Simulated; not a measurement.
TeAs, 2 atoms in the cell. The structure is cubic, space group Fm-3m (No. 225). The conventional cell has a = 5.935 Å, b = 5.935 Å, c = 5.935 Å, α = 90.00°, β = 90.00°, γ = 90.00°. Te (site symmetry m-3m) is surrounded by 6 As at 2.97 Å. As (site symmetry m-3m) has 6 Te at 2.97 Å as nearest neighbours. The cell comes from a database or a generator and needn't be the stable form of this composition.

```yaml
Program: an electronic-structure code
Task: band structure
Functional: PBEsol
Potentials_or_basis: all-electron LAPW, scalar-relativistic
Cutoff: 197 eV (chosen from the basis error)
Basis_error_allowed: 0.001 eV/atom
k_mesh: 8 × 8 × 8
Occupations: fermi-dirac, width 0.05 eV
Spin: no spin polarisation
```

Potentials or basis: all-electron LAPW, scalar-relativistic.

The run is started by

```bash
$ dft run input.yaml --threads 1 --pin off --max-ram 3072MiB --backend cpu --events-out ev --progress --plain --runs-dir out
```

Hardware: 1 thread of AMD EPYC 7R43 64-Core Processor (Zen 3), on a shared host.

Question: Estimate the wall time of this run.

Answer: It took 11 s on 1 thread of AMD EPYC 7R43 64-Core Processor (Zen 3), with other jobs on the host, peak memory 0.33 GiB. Counts: scf iterations 7, plane waves 331, k points 29, bands 29.
